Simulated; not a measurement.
# GeHCl (triplet): PBE, r2SCAN, PBE0, B3LYP, wB97M-V, B2PLYP over vertical spin and charge gaps, cc-pVDZ, part 2 of 3

Gaussian basis; cc-pVDZ, all electrons in the functionals, frozen cores in the correlation of double hybrids and RPA. The steps go on from the part before.

### 16 PBE0, charge 1, quartet

in.yaml

```yaml
crystal:
  periodic: [false, false, false]
  atoms:
    - {symbol: Ge, position_ang: [0.000000, -0.039179, 0.691027]}
    - {symbol: Cl, position_ang: [0.000000, 0.042088, -1.455820]}
    - {symbol: H, position_ang: [0.000000, 1.343123, 1.405821]}
basis:
  gaussian: {orbitals: cc-pVDZ}
total_charge: 1
magnetization: {spin_polarized: true, initial_magnetization: 3}
hamiltonian: {xc: {name: PBE0}}
output: {forces: true, orbitals: {seedname: orbitals}}
```

Command:

```sh
$ dft run in.yaml --threads 1 --pin off --events-out ev --progress --plain --max-ram 3968MiB --backend cpu
```

Output:

```text
Functional definition: PBE0
  name "PBE0"
  cite "Adamo & Barone, J. Chem. Phys. 110, 6158 (1999) doi:10.1063/1.478522"
  cite "Perdew, Burke & Ernzerhof, Phys. Rev. Lett. 77, 3865 (1996) doi:10.1103/PhysRevLett.77.3865"
  parent pbe
  parameter a = 0.25
  parameter kappa = 0.804
  parameter beta = 0.06672455060314922
  exchange = (1 - a)*pbe_x(kappa = kappa, mu = beta*pi^2/3) + a*exact_x
  correlation = pbe_c(beta = beta)
565 factors; integrals over basis functions are off by at most 1.2e-3 eV
mean field evaluation 1: about -69030.3806 eV, gradient 1.3e1 eV
mean field evaluation 2: about -69030.0203 eV, gradient 1.6e1 eV
mean field evaluation 4: about -69031.6886 eV, gradient 1.1e0 eV
mean field evaluation 8: about -69031.7526 eV, gradient 1.8e-1 eV
mean field evaluation 16: about -69031.7559 eV, gradient 1.5e-3 eV
mean field evaluation 32: about -69031.7726 eV, gradient 4.8e-2 eV
mean field -69031.78053976 eV, -2536.8711434148 hartree, gradient 7.7e-9 eV, S^2 3.755742; 3 other end points of the search recorded, 0 dependent functions left out
the calculation of the forces begins
reference -69031.78056225 eV, -2536.8711442413 hartree; 26, 23 occupied and 24, 27 virtual orbitals, 565 factors
Total energy: -69031.78056225 eV, -2536.8711442413 hartree
Atom 0 at     0.000000    -0.039179     0.691027 Å, force     0.000000    -0.458671     3.837609 eV/Å
Atom 1 at     0.000000     0.042088    -1.455820 Å, force     0.000000     0.264923    -3.746614 eV/Å
Atom 2 at     0.000000     1.343123     1.405821 Å, force    -0.000000     0.193748    -0.090996 eV/Å
Dipole moment:    -0.000000     0.095236    -0.260657 e Å
```

Wall time 7.5 s (1 thread of AMD EPYC 7R13, shared host).

From the report: ⟨S²⟩ of the determinant 3.756 (pure quartet: 3.75).

From charge 0, triplet: +12.027 eV.

### 17 B3LYP, charge 0, triplet

in.yaml

```yaml
crystal:
  periodic: [false, false, false]
  atoms:
    - {symbol: Ge, position_ang: [0.000000, -0.039179, 0.691027]}
    - {symbol: Cl, position_ang: [0.000000, 0.042088, -1.455820]}
    - {symbol: H, position_ang: [0.000000, 1.343123, 1.405821]}
basis:
  gaussian: {orbitals: cc-pVDZ}
magnetization: {spin_polarized: true, initial_magnetization: 2}
hamiltonian: {xc: {name: B3LYP}}
```

Launched as before.

Output, cut to the lines that bear on the results:

```text
Functional definition: B3LYP
  name "B3LYP"
  cite "Stephens, Devlin, Chabalowski & Frisch, J. Phys. Chem. 98, 11623 (1994) doi:10.1021/j100096a001"
  cite "Becke, Phys. Rev. A 38, 3098 (1988) doi:10.1103/PhysRevA.38.3098"
  cite "Lee, Yang & Parr, Phys. Rev. B 37, 785 (1988) doi:10.1103/PhysRevB.37.785"
  cite "Vosko, Wilk & Nusair, Can. J. Phys. 58, 1200 (1980) doi:10.1139/p80-159"
[...]
565 factors; integrals over basis functions are off by at most 1.2e-3 eV
[...]
mean field -69056.64315018 eV, -2537.7848274952 hartree, gradient 4.9e-5 eV, S^2 2.003071; 0 other end points of the search recorded, 0 dependent functions left out
reference -69056.64334333 eV, -2537.7848345932 hartree; 26, 24 occupied and 24, 26 virtual orbitals, 565 factors
Total energy: -69056.64334333 eV, -2537.7848345932 hartree
```

Run time: 1.5 s. Hardware: 1 thread of AMD EPYC 7R13, shared host.

From the report: ⟨S²⟩ of the determinant 2.003 (pure triplet: 2.00).

### 18 B3LYP, charge 0, singlet

Changes to in.yaml since step 17:

```diff
@@ -8,3 +8,3 @@
   gaussian: {orbitals: cc-pVDZ}
-magnetization: {spin_polarized: true, initial_magnetization: 2}
+magnetization: {spin_polarized: true, initial_magnetization: 0}
 hamiltonian: {xc: {name: B3LYP}}
```

Launched as before.

Output, cut to the lines that bear on the results:

```text
Functional definition: B3LYP
  name "B3LYP"
  cite "Stephens, Devlin, Chabalowski & Frisch, J. Phys. Chem. 98, 11623 (1994) doi:10.1021/j100096a001"
  cite "Becke, Phys. Rev. A 38, 3098 (1988) doi:10.1103/PhysRevA.38.3098"
  cite "Lee, Yang & Parr, Phys. Rev. B 37, 785 (1988) doi:10.1103/PhysRevB.37.785"
  cite "Vosko, Wilk & Nusair, Can. J. Phys. 58, 1200 (1980) doi:10.1139/p80-159"
[...]
565 factors; integrals over basis functions are off by at most 1.2e-3 eV
[...]
mean field -69058.09422365 eV, -2537.8381534617 hartree, gradient 1.3e-5 eV, S^2 0.000000; 1 other end points of the search recorded, 0 dependent functions left out
reference -69058.09441244 eV, -2537.8381603994 hartree; 25, 25 occupied and 25, 25 virtual orbitals, 565 factors
Total energy: -69058.09441244 eV, -2537.8381603994 hartree
```

It took 1.8 s on 1 thread of AMD EPYC 7R13, shared host.

From the report: ⟨S²⟩ of the determinant 0.000 (pure singlet: 0.00).

From charge 0, triplet: -1.451 eV.

### 19 B3LYP, charge 0, quintet

Changes to in.yaml since step 18:

```diff
@@ -8,3 +8,3 @@
   gaussian: {orbitals: cc-pVDZ}
-magnetization: {spin_polarized: true, initial_magnetization: 0}
+magnetization: {spin_polarized: true, initial_magnetization: 4}
 hamiltonian: {xc: {name: B3LYP}}
```

Same command.

Output, cut to the lines that bear on the results:

```text
Functional definition: B3LYP
  name "B3LYP"
  cite "Stephens, Devlin, Chabalowski & Frisch, J. Phys. Chem. 98, 11623 (1994) doi:10.1021/j100096a001"
  cite "Becke, Phys. Rev. A 38, 3098 (1988) doi:10.1103/PhysRevA.38.3098"
  cite "Lee, Yang & Parr, Phys. Rev. B 37, 785 (1988) doi:10.1103/PhysRevB.37.785"
  cite "Vosko, Wilk & Nusair, Can. J. Phys. 58, 1200 (1980) doi:10.1139/p80-159"
[...]
565 factors; integrals over basis functions are off by at most 1.2e-3 eV
[...]
mean field -69049.49608960 eV, -2537.5221778633 hartree, gradient 3.8e-6 eV, S^2 6.003957; 3 other end points of the search recorded, 0 dependent functions left out
reference -69049.49626699 eV, -2537.5221843822 hartree; 27, 23 occupied and 23, 27 virtual orbitals, 565 factors
Total energy: -69049.49626699 eV, -2537.5221843822 hartree
```

Wall time 2.9 s (1 thread of AMD EPYC 7R13, shared host).

From the report: ⟨S²⟩ of the determinant 6.004 (pure quintet: 6.00).

From charge 0, triplet: +7.147 eV.

### 20 B3LYP, charge 1, doublet

Changes to in.yaml since step 19:

```diff
@@ -8,3 +8,4 @@
   gaussian: {orbitals: cc-pVDZ}
-magnetization: {spin_polarized: true, initial_magnetization: 4}
+total_charge: 1
+magnetization: {spin_polarized: true, initial_magnetization: 1}
 hamiltonian: {xc: {name: B3LYP}}
```

The command is unchanged.

Output, cut to the lines that bear on the results:

```text
Functional definition: B3LYP
  name "B3LYP"
  cite "Stephens, Devlin, Chabalowski & Frisch, J. Phys. Chem. 98, 11623 (1994) doi:10.1021/j100096a001"
  cite "Becke, Phys. Rev. A 38, 3098 (1988) doi:10.1103/PhysRevA.38.3098"
  cite "Lee, Yang & Parr, Phys. Rev. B 37, 785 (1988) doi:10.1103/PhysRevB.37.785"
  cite "Vosko, Wilk & Nusair, Can. J. Phys. 58, 1200 (1980) doi:10.1139/p80-159"
[...]
565 factors; integrals over basis functions are off by at most 1.2e-3 eV
[...]
mean field -69049.03535994 eV, -2537.5052463607 hartree, gradient 5.8e-5 eV, S^2 0.755579; 0 other end points of the search recorded, 0 dependent functions left out
reference -69049.03554609 eV, -2537.5052532014 hartree; 25, 24 occupied and 25, 26 virtual orbitals, 565 factors
Total energy: -69049.03554609 eV, -2537.5052532014 hartree
```

Run time: 1.5 s. Hardware: 1 thread of AMD EPYC 7R13, shared host.

From the report: ⟨S²⟩ of the determinant 0.756 (pure doublet: 0.75).

From charge 0, triplet: +7.608 eV.

### 21 B3LYP, charge 1, quartet

Changes to in.yaml since step 20:

```diff
@@ -9,3 +9,3 @@
 total_charge: 1
-magnetization: {spin_polarized: true, initial_magnetization: 1}
+magnetization: {spin_polarized: true, initial_magnetization: 3}
 hamiltonian: {xc: {name: B3LYP}}
```

Launched as before.

Output, cut to the lines that bear on the results:

```text
Functional definition: B3LYP
  name "B3LYP"
  cite "Stephens, Devlin, Chabalowski & Frisch, J. Phys. Chem. 98, 11623 (1994) doi:10.1021/j100096a001"
  cite "Becke, Phys. Rev. A 38, 3098 (1988) doi:10.1103/PhysRevA.38.3098"
  cite "Lee, Yang & Parr, Phys. Rev. B 37, 785 (1988) doi:10.1103/PhysRevB.37.785"
  cite "Vosko, Wilk & Nusair, Can. J. Phys. 58, 1200 (1980) doi:10.1139/p80-159"
[...]
565 factors; integrals over basis functions are off by at most 1.2e-3 eV
[...]
mean field -69044.59315850 eV, -2537.3419984686 hartree, gradient 4.4e-6 eV, S^2 3.755083; 3 other end points of the search recorded, 0 dependent functions left out
reference -69044.59335138 eV, -2537.3420055569 hartree; 26, 23 occupied and 24, 27 virtual orbitals, 565 factors
Total energy: -69044.59335138 eV, -2537.3420055569 hartree
```

It took 6.5 s on 1 thread of AMD EPYC 7R13, shared host.

From the report: ⟨S²⟩ of the determinant 3.755 (pure quartet: 3.75).

From charge 0, triplet: +12.050 eV.

### 22 wB97M-V, charge 0, triplet

Changes to in.yaml since step 21:

```diff
@@ -8,4 +8,4 @@
   gaussian: {orbitals: cc-pVDZ}
-total_charge: 1
-magnetization: {spin_polarized: true, initial_magnetization: 3}
-hamiltonian: {xc: {name: B3LYP}}
+magnetization: {spin_polarized: true, initial_magnetization: 2}
+hamiltonian: {xc: {name: wB97M-V}}
+output: {forces: true, orbitals: {seedname: orbitals}}
```

Same command.

Output:

```text
Functional definition: wB97M-V
  name "wB97M-V"
  cite "Mardirossian & Head-Gordon, J. Chem. Phys. 144, 214110 (2016) doi:10.1063/1.4952647"
  cite "Becke, J. Chem. Phys. 107, 8554 (1997) doi:10.1063/1.475007"
  cite "Vydrov & Van Voorhis, J. Chem. Phys. 133, 244103 (2010) doi:10.1063/1.3521275"
  # Of w^i u^j: cxij and so on, Table III.
  parameter omega = 0.3/bohr
  parameter cx = 0.15
  parameter cx01 = 1.007
  parameter cx10 = 0.259
  parameter css00 = 0.443
  parameter css04 = -1.437
  parameter css10 = -4.535
  parameter css20 = -3.390
  parameter css43 = 4.278
  parameter cos00 = 1.000
  parameter cos10 = 1.358
  parameter cos20 = 2.924
  parameter cos21 = -8.812
  parameter cos60 = -1.390
  parameter cos61 = 9.142
  parameter b = 6.0
  parameter c = 0.01
  gx(w, u) = 1 - cx + cx01*u + cx10*w
  gss(w, u) = css00 + css04*u^4 + css10*w + css20*w^2 + css43*w^4*u^3
  gos(w, u) = cos00 + cos10*w + (cos20 + cos21*u)*w^2 + (cos60 + cos61*u)*w^6
  exchange = spin_sum(e_x_unif_sr(omega)*gx(b97_w, b97_u_x)) + cx*exact_x_sr(omega) + exact_x_lr(omega)
  correlation = spin_sum(e_c_pw_mod_same_spin*gss(b97_w, b97_u_same))
      + integral(e_c_pw_mod_opposite_spin*gos(b97_w_opposite, b97_u_opposite)) + vv10(b, c)
565 factors; integrals over basis functions are off by at most 1.2e-3 eV
141 factors; integrals over basis functions are off by at most 2.1e-5 eV
mean field evaluation 1: about -69050.6551 eV, gradient 7.6e0 eV
mean field evaluation 2: about -69050.9589 eV, gradient 5.3e0 eV
mean field evaluation 4: about -69051.1448 eV, gradient 3.2e-1 eV
mean field evaluation 8: about -69051.1626 eV, gradient 5.5e-2 eV
mean field evaluation 16: about -69051.1627 eV, gradient 5.5e-5 eV
mean field -69051.16273549 eV, -2537.5834259702 hartree, gradient 5.5e-5 eV, S^2 2.003297; 0 other end points of the search recorded, 0 dependent functions left out
the calculation of the forces begins
reference -69051.16276335 eV, -2537.5834269940 hartree; 26, 24 occupied and 24, 26 virtual orbitals, 565 factors
Total energy: -69051.16276335 eV, -2537.5834269940 hartree
Atom 0 at     0.000000    -0.039179     0.691027 Å, force     0.000000    -0.016228     0.370375 eV/Å
Atom 1 at     0.000000     0.042088    -1.455820 Å, force    -0.000000     0.023630    -0.350454 eV/Å
Atom 2 at     0.000000     1.343123     1.405821 Å, force    -0.000000    -0.007402    -0.019921 eV/Å
Dipole moment:    -0.000000     0.013471     0.350662 e Å
```

It took 6.5 s on 1 thread of AMD EPYC 7R13, shared host.

From the report: ⟨S²⟩ of the determinant 2.003 (pure triplet: 2.00).

### 23 wB97M-V, charge 0, singlet

Changes to in.yaml since step 22:

```diff
@@ -8,3 +8,3 @@
   gaussian: {orbitals: cc-pVDZ}
-magnetization: {spin_polarized: true, initial_magnetization: 2}
+magnetization: {spin_polarized: true, initial_magnetization: 0}
 hamiltonian: {xc: {name: wB97M-V}}
```

Same command.

Output, cut to the lines that bear on the results:

```text
Functional definition: wB97M-V
  name "wB97M-V"
  cite "Mardirossian & Head-Gordon, J. Chem. Phys. 144, 214110 (2016) doi:10.1063/1.4952647"
  cite "Becke, J. Chem. Phys. 107, 8554 (1997) doi:10.1063/1.475007"
  cite "Vydrov & Van Voorhis, J. Chem. Phys. 133, 244103 (2010) doi:10.1063/1.3521275"
  # Of w^i u^j: cxij and so on, Table III.
[...]
  gx(w, u) = 1 - cx + cx01*u + cx10*w
[...]
reference -69052.58362419 eV, -2537.6356426665 hartree; 25, 25 occupied and 25, 25 virtual orbitals, 565 factors
Total energy: -69052.58362419 eV, -2537.6356426665 hartree
Atom 0 at     0.000000    -0.039179     0.691027 Å, force    -0.000000    -1.997821     1.314093 eV/Å
Atom 1 at     0.000000     0.042088    -1.455820 Å, force    -0.000000     0.800241    -0.733648 eV/Å
Atom 2 at     0.000000     1.343123     1.405821 Å, force     0.000000     1.197580    -0.580445 eV/Å
Dipole moment:    -0.000000     0.086966     0.288741 e Å
```

Run time: 7.5 s. Hardware: 1 thread of AMD EPYC 7R13, shared host; peak memory 0.25 GiB.

From the report: ⟨S²⟩ of the determinant 0.000 (pure singlet: 0.00).

From charge 0, triplet: -1.421 eV.

### 24 wB97M-V, charge 0, quintet

Changes to in.yaml since step 23:

```diff
@@ -8,4 +8,4 @@
   gaussian: {orbitals: cc-pVDZ}
-magnetization: {spin_polarized: true, initial_magnetization: 0}
+magnetization: {spin_polarized: true, initial_magnetization: 4}
 hamiltonian: {xc: {name: wB97M-V}}
-output: {forces: true, orbitals: {seedname: orbitals}}
+output: {orbitals: {seedname: orbitals}}
```

Launched as before.

Output, cut to the lines that bear on the results:

```text
Functional definition: wB97M-V
  name "wB97M-V"
  cite "Mardirossian & Head-Gordon, J. Chem. Phys. 144, 214110 (2016) doi:10.1063/1.4952647"
  cite "Becke, J. Chem. Phys. 107, 8554 (1997) doi:10.1063/1.475007"
  cite "Vydrov & Van Voorhis, J. Chem. Phys. 133, 244103 (2010) doi:10.1063/1.3521275"
  # Of w^i u^j: cxij and so on, Table III.
[...]
  gx(w, u) = 1 - cx + cx01*u + cx10*w
[...]
565 factors; integrals over basis functions are off by at most 1.2e-3 eV
141 factors; integrals over basis functions are off by at most 2.1e-5 eV
[...]
mean field -69043.88184194 eV, -2537.3158580672 hartree, gradient 6.9e-6 eV, S^2 6.003667; 3 other end points of the search recorded, 0 dependent functions left out
reference -69043.88186969 eV, -2537.3158590870 hartree; 27, 23 occupied and 23, 27 virtual orbitals, 565 factors
Total energy: -69043.88186969 eV, -2537.3158590870 hartree
```

Wall time 13 s (1 thread of AMD EPYC 7R13, shared host); peak memory 0.26 GiB.

From the report: ⟨S²⟩ of the determinant 6.004 (pure quintet: 6.00).

From charge 0, triplet: +7.281 eV.

### 25 wB97M-V, charge 1, doublet

Changes to in.yaml since step 24:

```diff
@@ -8,3 +8,4 @@
   gaussian: {orbitals: cc-pVDZ}
-magnetization: {spin_polarized: true, initial_magnetization: 4}
+total_charge: 1
+magnetization: {spin_polarized: true, initial_magnetization: 1}
 hamiltonian: {xc: {name: wB97M-V}}
```

Launched as before.

Output, cut to the lines that bear on the results:

```text
Functional definition: wB97M-V
  name "wB97M-V"
  cite "Mardirossian & Head-Gordon, J. Chem. Phys. 144, 214110 (2016) doi:10.1063/1.4952647"
  cite "Becke, J. Chem. Phys. 107, 8554 (1997) doi:10.1063/1.475007"
  cite "Vydrov & Van Voorhis, J. Chem. Phys. 133, 244103 (2010) doi:10.1063/1.3521275"
  # Of w^i u^j: cxij and so on, Table III.
[...]
  gx(w, u) = 1 - cx + cx01*u + cx10*w
[...]
565 factors; integrals over basis functions are off by at most 1.2e-3 eV
141 factors; integrals over basis functions are off by at most 2.1e-5 eV
[...]
mean field -69043.53742170 eV, -2537.3032008571 hartree, gradient 2.9e-5 eV, S^2 0.755859; 0 other end points of the search recorded, 0 dependent functions left out
reference -69043.53745194 eV, -2537.3032019684 hartree; 25, 24 occupied and 25, 26 virtual orbitals, 565 factors
Total energy: -69043.53745194 eV, -2537.3032019684 hartree
```

Run time: 6.5 s. Hardware: 1 thread of AMD EPYC 7R13, shared host.

From the report: ⟨S²⟩ of the determinant 0.756 (pure doublet: 0.75).

From charge 0, triplet: +7.625 eV.

### 26 wB97M-V, charge 1, quartet

Changes to in.yaml since step 25:

```diff
@@ -9,4 +9,4 @@
 total_charge: 1
-magnetization: {spin_polarized: true, initial_magnetization: 1}
+magnetization: {spin_polarized: true, initial_magnetization: 3}
 hamiltonian: {xc: {name: wB97M-V}}
-output: {orbitals: {seedname: orbitals}}
+output: {forces: true, orbitals: {seedname: orbitals}}
```

Launched as before.

Output:

```text
Functional definition: wB97M-V
  name "wB97M-V"
  cite "Mardirossian & Head-Gordon, J. Chem. Phys. 144, 214110 (2016) doi:10.1063/1.4952647"
  cite "Becke, J. Chem. Phys. 107, 8554 (1997) doi:10.1063/1.475007"
  cite "Vydrov & Van Voorhis, J. Chem. Phys. 133, 244103 (2010) doi:10.1063/1.3521275"
  # Of w^i u^j: cxij and so on, Table III.
  parameter omega = 0.3/bohr
  parameter cx = 0.15
  parameter cx01 = 1.007
  parameter cx10 = 0.259
  parameter css00 = 0.443
  parameter css04 = -1.437
  parameter css10 = -4.535
  parameter css20 = -3.390
  parameter css43 = 4.278
  parameter cos00 = 1.000
  parameter cos10 = 1.358
  parameter cos20 = 2.924
  parameter cos21 = -8.812
  parameter cos60 = -1.390
  parameter cos61 = 9.142
  parameter b = 6.0
  parameter c = 0.01
  gx(w, u) = 1 - cx + cx01*u + cx10*w
  gss(w, u) = css00 + css04*u^4 + css10*w + css20*w^2 + css43*w^4*u^3
  gos(w, u) = cos00 + cos10*w + (cos20 + cos21*u)*w^2 + (cos60 + cos61*u)*w^6
  exchange = spin_sum(e_x_unif_sr(omega)*gx(b97_w, b97_u_x)) + cx*exact_x_sr(omega) + exact_x_lr(omega)
  correlation = spin_sum(e_c_pw_mod_same_spin*gss(b97_w, b97_u_same))
      + integral(e_c_pw_mod_opposite_spin*gos(b97_w_opposite, b97_u_opposite)) + vv10(b, c)
565 factors; integrals over basis functions are off by at most 1.2e-3 eV
141 factors; integrals over basis functions are off by at most 2.1e-5 eV
mean field evaluation 1: about -69037.5462 eV, gradient 1.3e1 eV
mean field evaluation 2: about -69038.2228 eV, gradient 1.0e1 eV
mean field evaluation 4: about -69038.9118 eV, gradient 9.2e-1 eV
mean field evaluation 8: about -69039.0935 eV, gradient 3.6e-1 eV
mean field evaluation 16: about -69039.1140 eV, gradient 8.5e-3 eV
mean field evaluation 32: about -69039.1329 eV, gradient 7.9e-1 eV
mean field -69039.14645186 eV, -2537.1418356917 hartree, gradient 2.1e-8 eV, S^2 3.754327; 3 other end points of the search recorded, 0 dependent functions left out
the calculation of the forces begins
reference -69039.14648010 eV, -2537.1418367293 hartree; 26, 23 occupied and 24, 27 virtual orbitals, 565 factors
Total energy: -69039.14648010 eV, -2537.1418367293 hartree
Atom 0 at     0.000000    -0.039179     0.691027 Å, force     0.000000    -0.397508     3.962622 eV/Å
Atom 1 at     0.000000     0.042088    -1.455820 Å, force    -0.000000     0.273951    -3.825973 eV/Å
Atom 2 at     0.000000     1.343123     1.405821 Å, force    -0.000000     0.123556    -0.136649 eV/Å
Dipole moment:    -0.000000     0.092500    -0.261537 e Å
```

It took 26 s on 1 thread of AMD EPYC 7R13, shared host; peak memory 0.26 GiB.

From the report: ⟨S²⟩ of the determinant 3.754 (pure quartet: 3.75).

From charge 0, triplet: +12.016 eV.

### 27 B2PLYP, charge 0, triplet

in.yaml

```yaml
crystal:
  periodic: [false, false, false]
  atoms:
    - {symbol: Ge, position_ang: [0.000000, -0.039179, 0.691027]}
    - {symbol: Cl, position_ang: [0.000000, 0.042088, -1.455820]}
    - {symbol: H, position_ang: [0.000000, 1.343123, 1.405821]}
basis:
  gaussian: {orbitals: cc-pVDZ}
magnetization: {spin_polarized: true, initial_magnetization: 2}
hamiltonian: {xc: {name: B2PLYP}}
correlation: {electrons: outside_noble_gas}
```

The command is unchanged.

Output, cut to the lines that bear on the results:

```text
Functional definition: B2PLYP
  name "B2PLYP"
  cite "Grimme, J. Chem. Phys. 124, 034108 (2006) doi:10.1063/1.2148954"
  cite "Becke, Phys. Rev. A 38, 3098 (1988) doi:10.1103/PhysRevA.38.3098"
  cite "Lee, Yang & Parr, Phys. Rev. B 37, 785 (1988) doi:10.1103/PhysRevB.37.785"
[...]
565 factors; integrals over basis functions are off by at most 1.2e-3 eV
[...]
mean field -69037.81857403 eV, -2537.0930370813 hartree, gradient 7.6e-6 eV, S^2 2.005748; 0 other end points of the search recorded, 0 dependent functions left out
19 core orbitals not correlated: weight in the atoms' cores, before any rotation towards them, 0.998 or more for the frozen orbitals, at most 0.001 for the correlated occupied ones
reference -69037.81869643 eV, -2537.0930415795 hartree; 7, 5 occupied and 24, 26 virtual orbitals, 565 factors
second order -6.61582720 eV of doubles, -0.00000000 eV of singles
Total energy: -69039.60496977 eV, -2537.1586859141 hartree
```

Run time: 1.6 s. Hardware: 1 thread of AMD EPYC 7R13, shared host.

From the report: ⟨S²⟩ of the determinant 2.006 (pure triplet: 2.00).

### 28 B2PLYP, charge 0, singlet

Changes to in.yaml since step 27:

```diff
@@ -8,3 +8,3 @@
   gaussian: {orbitals: cc-pVDZ}
-magnetization: {spin_polarized: true, initial_magnetization: 2}
+magnetization: {spin_polarized: true, initial_magnetization: 0}
 hamiltonian: {xc: {name: B2PLYP}}
```

The command is unchanged.

Output, cut to the lines that bear on the results:

```text
Functional definition: B2PLYP
  name "B2PLYP"
  cite "Grimme, J. Chem. Phys. 124, 034108 (2006) doi:10.1063/1.2148954"
  cite "Becke, Phys. Rev. A 38, 3098 (1988) doi:10.1103/PhysRevA.38.3098"
  cite "Lee, Yang & Parr, Phys. Rev. B 37, 785 (1988) doi:10.1103/PhysRevB.37.785"
[...]
565 factors; integrals over basis functions are off by at most 1.2e-3 eV
[...]
mean field -69039.05297334 eV, -2537.1384004193 hartree, gradient 3.7e-6 eV, S^2 0.000000; 2 other end points of the search recorded, 0 dependent functions left out
19 core orbitals not correlated: weight in the atoms' cores, before any rotation towards them, 0.999 or more for the frozen orbitals, at most 0.001 for the correlated occupied ones
reference -69039.05309311 eV, -2537.1384048207 hartree; 6, 6 occupied and 25, 25 virtual orbitals, 565 factors
second order -7.14146801 eV of doubles, -0.00000000 eV of singles
Total energy: -69040.98128947 eV, -2537.2092647300 hartree
```

It took 2.3 s on 1 thread of AMD EPYC 7R13, shared host.

From the report: ⟨S²⟩ of the determinant 0.000 (pure singlet: 0.00).

From charge 0, triplet: -1.376 eV.

(Continued in part 3 of 3.)
